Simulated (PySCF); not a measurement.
# From one method to the next for KNa

Aim: see what other levels and later steps give for KNa.

The runs use PySCF 2.14.0; method and basis as typed in the scripts.

3 further runs of the same task are left out: 3 that didn't finish.

## Step 1: The starting structure

KNa: 2 atoms, charge 0, spin multiplicity 1.

No contacts short enough for the rule that draws bonds.

## Step 2: The base run

Contents of input.py:

```python
from pyscf import gto, dft
from pyscf.prop.polarizability import uhf as pol

mol = gto.M(
    atom='K 0 0 0; Na 0 0 4.048',
    basis='sbkjc',
    ecp={'K': 'sbkjc', 'Na': 'sbkjc'},
    charge=0,
    spin=0,
    verbose=4,
)
mf = dft.UKS(mol, xc='wb97x')
mf = mf.density_fit(auxbasis='def2-universal-jkfit')
mf.kernel()
print('polarizability (a.u.)')
print(pol.Polarizability(mf).polarizability().round(4))
mf.dip_moment()
print('orbital energies (hartree):', [e[max(0, n-3):n+3].round(4) for e, n in zip(mf.mo_energy, mol.nelec)])
```

Launch:

```bash
> OMP_NUM_THREADS=1 python input.py
```

Standard output:

```text
PySCF version 2.14.0

[INPUT] verbose = 4
[INPUT] num. atoms = 2
[INPUT] num. electrons = 2
[INPUT] charge = 0
[INPUT] spin (= nelec alpha-beta = 2S) = 0
[INPUT] symmetry False subgroup None
[INPUT] Mole.unit = angstrom
[INPUT] Symbol           X                Y                Z      unit          X                Y                Z       unit  Magmom
[INPUT]  1 K      0.000000000000   0.000000000000   0.000000000000 AA    0.000000000000   0.000000000000   0.000000000000 Bohr   0.0
[INPUT]  2 Na     0.000000000000   0.000000000000   4.048000000000 AA    0.000000000000   0.000000000000   7.649611352239 Bohr   0.0

nuclear repulsion = 0.130725595583004
number of shells = 8
number of NR pGTOs = 32
number of NR cGTOs = 16
basis = sbkjc
ecp = {'K': 'sbkjc', 'Na': 'sbkjc'}

******** <class 'pyscf.df.df_jk.DFUKS'> ********
method = DFUKS
initial guess = minao
damping factor = 0
level_shift factor = 0
DIIS = <class 'pyscf.scf.diis.CDIIS'>
diis_start_cycle = 1
diis_space = 8
diis_damp = 0
SCF conv_tol = 1e-09
SCF conv_tol_grad = None
SCF max_cycles = 50
direct_scf = False
number electrons alpha = 1  beta = 1
XC library pyscf.dft.libxc version 7.0.0
    S. Lehtola, C. Steigemann, M. J.T. Oliveira, and M. A.L. Marques.,  SoftwareX 7, 1–5 (2018)
XC functionals = wb97x
    J.-D. Chai and M. Head-Gordon.,  J. Chem. Phys. 128, 084106 (2008)
radial grids:
    Treutler-Ahlrichs [JCP 102, 346 (1995); DOI:10.1063/1.469408] (M4) radial grids

becke partition: Becke, JCP 88, 2547 (1988); DOI:10.1063/1.454033
pruning grids: <function nwchem_prune>
grids dens level: 3
symmetrized grids: False
atomic radii adjust function: <function treutler_atomic_radii_adjust>
small_rho_cutoff = 0
Set gradient conv threshold to 3.16228e-05
tot grids = 38144
******** <class 'pyscf.df.df.DF'> ********
auxbasis = def2-universal-jkfit
Create RSH-DF object <pyscf.df.df.DF object> for omega=0.3
******** <class 'pyscf.df.df.DF'> ********
auxbasis = auxmol.basis = def2-universal-jkfit
init E= -0.26033478535301
[... the frontier-level lines of each cycle are left out ...]
cycle= 1 E= -0.343205781147893  delta_E= -0.0829  |g|= 0.0106  |ddm|= 0.986
cycle= 2 E= -0.343852259906191  delta_E= -0.000646  |g|= 0.00335  |ddm|= 0.174
cycle= 3 E= -0.343939834416162  delta_E= -8.76e-05  |g|= 0.000692  |ddm|= 0.108
cycle= 4 E= -0.343944929602724  delta_E= -5.1e-06  |g|= 0.000108  |ddm|= 0.0334
cycle= 5 E= -0.343945021989945  delta_E= -9.24e-08  |g|= 7.39e-06  |ddm|= 0.00244
cycle= 6 E= -0.343945022340955  delta_E= -3.51e-10  |g|= 1.71e-06  |ddm|= 0.000195
Extra cycle  E= -0.343945022366989  delta_E= -2.6e-11  |g|= 7.84e-07  |ddm|= 1.34e-05
converged SCF energy = -0.343945022366989  <S^2> = 4.4408921e-16  2S+1 = 1
polarizability (a.u.)
Isotropic polarizability 433.754784448
Polarizability anisotropy 313.909607798
[[329.1182  -0.       0.    ]
 [ -0.     329.1182   0.    ]
 [  0.       0.     643.0279]]
Dipole moment(X, Y, Z, Debye):  0.00000, -0.00000, -3.96867
orbital energies (hartree): [array([-0.1506, -0.0097,  0.0148,  0.0148]), array([-0.1506, -0.0097,  0.0148,  0.0148])]
```

Run time: 1.4 s. Hardware: 1 thread of Intel Xeon 6975P-C, shared host; peak memory 0.18 GiB.

It gives: E(SCF) = -0.343945 Eh, 6 cycles, μ = 3.97 D, α(xx, yy, zz) = 329.1, 329.1, 643.0 bohr³.

The bond length is a typed value, not an optimised one.

## Step 3: Slater,

Run 1 changes functional: wb97x → slater,.

Changes to input.py since step 2:

```diff
@@ -11,3 +11,3 @@
 )
-mf = dft.UKS(mol, xc='wb97x')
+mf = dft.UKS(mol, xc='slater,')
 mf = mf.density_fit(auxbasis='def2-universal-jkfit')
```

Launch:

```bash
> OMP_NUM_THREADS=1 python input.py
```

Standard output:

```text
PySCF version 2.14.0

[INPUT] verbose = 4
[INPUT] num. atoms = 2
[INPUT] num. electrons = 2
[INPUT] charge = 0
[INPUT] spin (= nelec alpha-beta = 2S) = 0
[INPUT] symmetry False subgroup None
[INPUT] Mole.unit = angstrom
[INPUT] Symbol           X                Y                Z      unit          X                Y                Z       unit  Magmom
[INPUT]  1 K      0.000000000000   0.000000000000   0.000000000000 AA    0.000000000000   0.000000000000   0.000000000000 Bohr   0.0
[INPUT]  2 Na     0.000000000000   0.000000000000   4.048000000000 AA    0.000000000000   0.000000000000   7.649611352239 Bohr   0.0

nuclear repulsion = 0.130725595583004
number of shells = 8
number of NR pGTOs = 32
number of NR cGTOs = 16
basis = sbkjc
ecp = {'K': 'sbkjc', 'Na': 'sbkjc'}

******** <class 'pyscf.df.df_jk.DFUKS'> ********
method = DFUKS
initial guess = minao
damping factor = 0
level_shift factor = 0
DIIS = <class 'pyscf.scf.diis.CDIIS'>
diis_start_cycle = 1
diis_space = 8
diis_damp = 0
SCF conv_tol = 1e-09
SCF conv_tol_grad = None
SCF max_cycles = 50
direct_scf = False
number electrons alpha = 1  beta = 1
XC library pyscf.dft.libxc version 7.0.0
    S. Lehtola, C. Steigemann, M. J.T. Oliveira, and M. A.L. Marques.,  SoftwareX 7, 1–5 (2018)
XC functionals = slater,
    P. A. M. Dirac.,  Math. Proc. Cambridge Philos. Soc. 26, 376 (1930)
    F. Bloch.,  Z. Phys. 57, 545 (1929)
radial grids:
    Treutler-Ahlrichs [JCP 102, 346 (1995); DOI:10.1063/1.469408] (M4) radial grids

becke partition: Becke, JCP 88, 2547 (1988); DOI:10.1063/1.454033
pruning grids: <function nwchem_prune>
grids dens level: 3
symmetrized grids: False
atomic radii adjust function: <function treutler_atomic_radii_adjust>
small_rho_cutoff = 0
Set gradient conv threshold to 3.16228e-05
tot grids = 38144
init E= -0.269723846658183
[... the frontier-level lines of each cycle are left out ...]
cycle= 1 E= -0.294851405280955  delta_E= -0.0251  |g|= 0.0248  |ddm|= 1.28
cycle= 2 E= -0.25980965993907  delta_E= 0.035  |g|= 0.0738  |ddm|= 0.988
cycle= 3 E= -0.298640768706257  delta_E= -0.0388  |g|= 0.0108  |ddm|= 0.821
cycle= 4 E= -0.299397033220996  delta_E= -0.000756  |g|= 0.00375  |ddm|= 0.147
cycle= 5 E= -0.29948869473549  delta_E= -9.17e-05  |g|= 0.000288  |ddm|= 0.0637
cycle= 6 E= -0.299489367441604  delta_E= -6.73e-07  |g|= 1.67e-05  |ddm|= 0.0194
cycle= 7 E= -0.299489369608076  delta_E= -2.17e-09  |g|= 1.39e-06  |ddm|= 0.00106
cycle= 8 E= -0.299489369619626  delta_E= -1.15e-11  |g|= 5.26e-08  |ddm|= 3.4e-05
Extra cycle  E= -0.299489369619564  delta_E= 6.27e-14  |g|= 1.12e-07  |ddm|= 2.02e-06
converged SCF energy = -0.299489369619564  <S^2> = 0  2S+1 = 1
polarizability (a.u.)
Isotropic polarizability 462.151339574
Polarizability anisotropy 284.905207031
[[367.1829   0.      -0.    ]
 [  0.     367.1829  -0.    ]
 [ -0.      -0.     652.0881]]
Dipole moment(X, Y, Z, Debye): -0.00000, -0.00000, -2.65909
orbital energies (hartree): [array([-0.0694, -0.041 , -0.0161, -0.0161]), array([-0.0694, -0.041 , -0.0161, -0.0161])]
```

It took 0.89 s on 1 thread of Intel Xeon 6975P-C, shared host.

The functional (slater,) was meant as a poor choice, so the numbers below may not describe KNa as the base run means it. Outcome: E(SCF) = -0.299489 Eh, 8 cycles, μ = 2.66 D, α(xx, yy, zz) = 367.2, 367.2, 652.1 bohr³.

## Step 4: MP2 (UHF)

Run 2 changes step after the SCF: polarizability → mp2; SCF type: UKS → UHF; functional: wb97x → none (Hartree–Fock).

Contents of input.py:

```python
from pyscf import gto, scf, mp

mol = gto.M(
    atom='K 0 0 0; Na 0 0 4.048',
    basis='sbkjc',
    ecp={'K': 'sbkjc', 'Na': 'sbkjc'},
    charge=0,
    spin=0,
    verbose=4,
)
mf = scf.UHF(mol)
mf = mf.density_fit(auxbasis='def2-universal-jkfit')
mf.kernel()
mp.MP2(mf).kernel()
mf.dip_moment()
print('orbital energies (hartree):', [e[max(0, n-3):n+3].round(4) for e, n in zip(mf.mo_energy, mol.nelec)])
```

Launch:

```bash
> OMP_NUM_THREADS=1 python input.py
```

Standard output:

```text
PySCF version 2.14.0

[INPUT] verbose = 4
[INPUT] num. atoms = 2
[INPUT] num. electrons = 2
[INPUT] charge = 0
[INPUT] spin (= nelec alpha-beta = 2S) = 0
[INPUT] symmetry False subgroup None
[INPUT] Mole.unit = angstrom
[INPUT] Symbol           X                Y                Z      unit          X                Y                Z       unit  Magmom
[INPUT]  1 K      0.000000000000   0.000000000000   0.000000000000 AA    0.000000000000   0.000000000000   0.000000000000 Bohr   0.0
[INPUT]  2 Na     0.000000000000   0.000000000000   4.048000000000 AA    0.000000000000   0.000000000000   7.649611352239 Bohr   0.0

nuclear repulsion = 0.130725595583004
number of shells = 8
number of NR pGTOs = 32
number of NR cGTOs = 16
basis = sbkjc
ecp = {'K': 'sbkjc', 'Na': 'sbkjc'}

******** <class 'pyscf.df.df_jk.DFUHF'> ********
method = DFUHF
initial guess = minao
damping factor = 0
level_shift factor = 0
DIIS = <class 'pyscf.scf.diis.CDIIS'>
diis_start_cycle = 1
diis_space = 8
diis_damp = 0
SCF conv_tol = 1e-09
SCF conv_tol_grad = None
SCF max_cycles = 50
direct_scf = False
number electrons alpha = 1  beta = 1
Set gradient conv threshold to 3.16228e-05
******** <class 'pyscf.df.df.DF'> ********
auxbasis = def2-universal-jkfit
init E= -0.23759040576649
[... the frontier-level lines of each cycle are left out ...]
cycle= 1 E= -0.320024478837656  delta_E= -0.0824  |g|= 0.0109  |ddm|= 1.08
cycle= 2 E= -0.320718573956199  delta_E= -0.000694  |g|= 0.00327  |ddm|= 0.23
cycle= 3 E= -0.320803625853508  delta_E= -8.51e-05  |g|= 0.000711  |ddm|= 0.144
cycle= 4 E= -0.320809045705389  delta_E= -5.42e-06  |g|= 0.00013  |ddm|= 0.0462
cycle= 5 E= -0.320809205239431  delta_E= -1.6e-07  |g|= 9.95e-06  |ddm|= 0.00524
cycle= 6 E= -0.320809206011421  delta_E= -7.72e-10  |g|= 2e-06  |ddm|= 0.000337
Extra cycle  E= -0.320809206043638  delta_E= -3.22e-11  |g|= 8.06e-07  |ddm|= 3.99e-05
converged SCF energy = -0.320809206043638  <S^2> = 4.4408921e-16  2S+1 = 1

******** <class 'pyscf.mp.dfump2.DFUMP2'> ********
nocc = (np.int64(1), np.int64(1)), nmo = (16, 16)
E(DFUMP2) = -0.333591636410512  E_corr = -0.0127824303668743
E(SCS-DFUMP2) = -0.336148122483887  E_corr = -0.0153389164402492
E_corr(same-spin) = 0
E_corr(oppo-spin) = -0.0127824303668743
Dipole moment(X, Y, Z, Debye):  0.00000, -0.00000, -3.69156
orbital energies (hartree): [array([-0.1363, -0.002 ,  0.0161,  0.0161]), array([-0.1363, -0.002 ,  0.0161,  0.0161])]
```

Wall time 0.46 s (1 thread of Intel Xeon 6975P-C, shared host).

Result: E(SCF) = -0.320809 Eh, 6 cycles, E(MP2) − E(SCF) = -0.01278 Eh, μ = 3.69 D (of the SCF density).

## Step 5: Camb3lyp

Run 3 changes functional: wb97x → camb3lyp.

Changes to input.py since step 2:

```diff
@@ -11,3 +11,3 @@
 )
-mf = dft.UKS(mol, xc='wb97x')
+mf = dft.UKS(mol, xc='camb3lyp')
 mf = mf.density_fit(auxbasis='def2-universal-jkfit')
```

Launch:

```bash
> OMP_NUM_THREADS=1 python input.py
```

Standard output:

```text
PySCF version 2.14.0

[INPUT] verbose = 4
[INPUT] num. atoms = 2
[INPUT] num. electrons = 2
[INPUT] charge = 0
[INPUT] spin (= nelec alpha-beta = 2S) = 0
[INPUT] symmetry False subgroup None
[INPUT] Mole.unit = angstrom
[INPUT] Symbol           X                Y                Z      unit          X                Y                Z       unit  Magmom
[INPUT]  1 K      0.000000000000   0.000000000000   0.000000000000 AA    0.000000000000   0.000000000000   0.000000000000 Bohr   0.0
[INPUT]  2 Na     0.000000000000   0.000000000000   4.048000000000 AA    0.000000000000   0.000000000000   7.649611352239 Bohr   0.0

nuclear repulsion = 0.130725595583004
number of shells = 8
number of NR pGTOs = 32
number of NR cGTOs = 16
basis = sbkjc
ecp = {'K': 'sbkjc', 'Na': 'sbkjc'}

******** <class 'pyscf.df.df_jk.DFUKS'> ********
method = DFUKS
initial guess = minao
damping factor = 0
level_shift factor = 0
DIIS = <class 'pyscf.scf.diis.CDIIS'>
diis_start_cycle = 1
diis_space = 8
diis_damp = 0
SCF conv_tol = 1e-09
SCF conv_tol_grad = None
SCF max_cycles = 50
direct_scf = False
number electrons alpha = 1  beta = 1
XC library pyscf.dft.libxc version 7.0.0
    S. Lehtola, C. Steigemann, M. J.T. Oliveira, and M. A.L. Marques.,  SoftwareX 7, 1–5 (2018)
XC functionals = camb3lyp
    T. Yanai, D. P. Tew, and N. C. Handy.,  Chem. Phys. Lett. 393, 51 (2004)
radial grids:
    Treutler-Ahlrichs [JCP 102, 346 (1995); DOI:10.1063/1.469408] (M4) radial grids

becke partition: Becke, JCP 88, 2547 (1988); DOI:10.1063/1.454033
pruning grids: <function nwchem_prune>
grids dens level: 3
symmetrized grids: False
atomic radii adjust function: <function treutler_atomic_radii_adjust>
small_rho_cutoff = 0
Set gradient conv threshold to 3.16228e-05
tot grids = 38144
******** <class 'pyscf.df.df.DF'> ********
auxbasis = def2-universal-jkfit
Create RSH-DF object <pyscf.df.df.DF object> for omega=0.33
******** <class 'pyscf.df.df.DF'> ********
auxbasis = auxmol.basis = def2-universal-jkfit
init E= -0.284227543072867
[... the frontier-level lines of each cycle are left out ...]
cycle= 1 E= -0.347943030515714  delta_E= -0.0637  |g|= 0.0121  |ddm|= 1.09
cycle= 2 E= -0.348859186906637  delta_E= -0.000916  |g|= 0.00142  |ddm|= 0.241
cycle= 3 E= -0.348874154903463  delta_E= -1.5e-05  |g|= 0.000495  |ddm|= 0.0625
cycle= 4 E= -0.348876802839466  delta_E= -2.65e-06  |g|= 7.68e-05  |ddm|= 0.0365
cycle= 5 E= -0.348876851068127  delta_E= -4.82e-08  |g|= 5.67e-06  |ddm|= 0.0039
cycle= 6 E= -0.348876851322114  delta_E= -2.54e-10  |g|= 7.81e-07  |ddm|= 0.00013
Extra cycle  E= -0.348876851326504  delta_E= -4.39e-12  |g|= 2.52e-07  |ddm|= 1.14e-05
converged SCF energy = -0.348876851326504  <S^2> = 8.8817842e-16  2S+1 = 1
polarizability (a.u.)
Isotropic polarizability 424.171813796
Polarizability anisotropy 299.439005784
[[324.3588   0.       0.    ]
 [  0.     324.3588   0.    ]
 [  0.       0.     623.7978]]
Dipole moment(X, Y, Z, Debye): -0.00000, -0.00000, -3.60994
orbital energies (hartree): [array([-0.129 , -0.0278, -0.0017, -0.0017]), array([-0.129 , -0.0278, -0.0017, -0.0017])]
```

Run time: 1.4 s. Hardware: 1 thread of Intel Xeon 6975P-C, shared host.

Result: E(SCF) = -0.348877 Eh, 6 cycles, μ = 3.61 D, α(xx, yy, zz) = 324.4, 324.4, 623.8 bohr³.

## Step 6: Pw6b95

Run 4 changes functional: wb97x → pw6b95.

Changes to input.py since step 2:

```diff
@@ -11,3 +11,3 @@
 )
-mf = dft.UKS(mol, xc='wb97x')
+mf = dft.UKS(mol, xc='pw6b95')
 mf = mf.density_fit(auxbasis='def2-universal-jkfit')
```

Launch:

```bash
> OMP_NUM_THREADS=1 python input.py
```

Standard output:

```text
PySCF version 2.14.0

[INPUT] verbose = 4
[INPUT] num. atoms = 2
[INPUT] num. electrons = 2
[INPUT] charge = 0
[INPUT] spin (= nelec alpha-beta = 2S) = 0
[INPUT] symmetry False subgroup None
[INPUT] Mole.unit = angstrom
[INPUT] Symbol           X                Y                Z      unit          X                Y                Z       unit  Magmom
[INPUT]  1 K      0.000000000000   0.000000000000   0.000000000000 AA    0.000000000000   0.000000000000   0.000000000000 Bohr   0.0
[INPUT]  2 Na     0.000000000000   0.000000000000   4.048000000000 AA    0.000000000000   0.000000000000   7.649611352239 Bohr   0.0

nuclear repulsion = 0.130725595583004
number of shells = 8
number of NR pGTOs = 32
number of NR cGTOs = 16
basis = sbkjc
ecp = {'K': 'sbkjc', 'Na': 'sbkjc'}

******** <class 'pyscf.df.df_jk.DFUKS'> ********
method = DFUKS
initial guess = minao
damping factor = 0
level_shift factor = 0
DIIS = <class 'pyscf.scf.diis.CDIIS'>
diis_start_cycle = 1
diis_space = 8
diis_damp = 0
SCF conv_tol = 1e-09
SCF conv_tol_grad = None
SCF max_cycles = 50
direct_scf = False
number electrons alpha = 1  beta = 1
XC library pyscf.dft.libxc version 7.0.0
    S. Lehtola, C. Steigemann, M. J.T. Oliveira, and M. A.L. Marques.,  SoftwareX 7, 1–5 (2018)
XC functionals = pw6b95
    Y. Zhao and D. G. Truhlar.,  J. Phys. Chem. A 109, 5656 (2005)
radial grids:
    Treutler-Ahlrichs [JCP 102, 346 (1995); DOI:10.1063/1.469408] (M4) radial grids

becke partition: Becke, JCP 88, 2547 (1988); DOI:10.1063/1.454033
pruning grids: <function nwchem_prune>
grids dens level: 3
symmetrized grids: False
atomic radii adjust function: <function treutler_atomic_radii_adjust>
small_rho_cutoff = 0
Set gradient conv threshold to 3.16228e-05
tot grids = 38144
******** <class 'pyscf.df.df.DF'> ********
auxbasis = def2-universal-jkfit
init E= -0.301843618376876
[... the frontier-level lines of each cycle are left out ...]
cycle= 1 E= -0.343011792977886  delta_E= -0.0412  |g|= 0.0174  |ddm|= 1.16
cycle= 2 E= -0.343741112768955  delta_E= -0.000729  |g|= 0.0153  |ddm|= 0.473
cycle= 3 E= -0.345341973813927  delta_E= -0.0016  |g|= 0.000932  |ddm|= 0.192
cycle= 4 E= -0.345348426832289  delta_E= -6.45e-06  |g|= 8.72e-05  |ddm|= 0.0176
cycle= 5 E= -0.34534847056666  delta_E= -4.37e-08  |g|= 1.67e-05  |ddm|= 0.0014
cycle= 6 E= -0.34534847234595  delta_E= -1.78e-09  |g|= 1.59e-06  |ddm|= 0.000393
cycle= 7 E= -0.345348472370583  delta_E= -2.46e-11  |g|= 1.02e-07  |ddm|= 7.83e-05
Extra cycle  E= -0.345348472370666  delta_E= -8.29e-14  |g|= 2.39e-08  |ddm|= 3.97e-06
converged SCF energy = -0.345348472370666  <S^2> = 4.4408921e-16  2S+1 = 1
polarizability (a.u.)
Isotropic polarizability 426.26375204
Polarizability anisotropy 304.271516124
[[324.8399   0.       0.    ]
 [  0.     324.8399   0.    ]
 [  0.       0.     629.1114]]
Dipole moment(X, Y, Z, Debye): -0.00000, -0.00000, -3.29639
orbital energies (hartree): [array([-0.1058, -0.047 , -0.0193, -0.0193]), array([-0.1058, -0.047 , -0.0193, -0.0193])]
```

Wall time 2 s (1 thread of Intel Xeon 6975P-C, shared host).

Outcome: E(SCF) = -0.345348 Eh, 7 cycles, μ = 3.30 D, α(xx, yy, zz) = 324.8, 324.8, 629.1 bohr³.

(Part 1 of 3 ends here.)
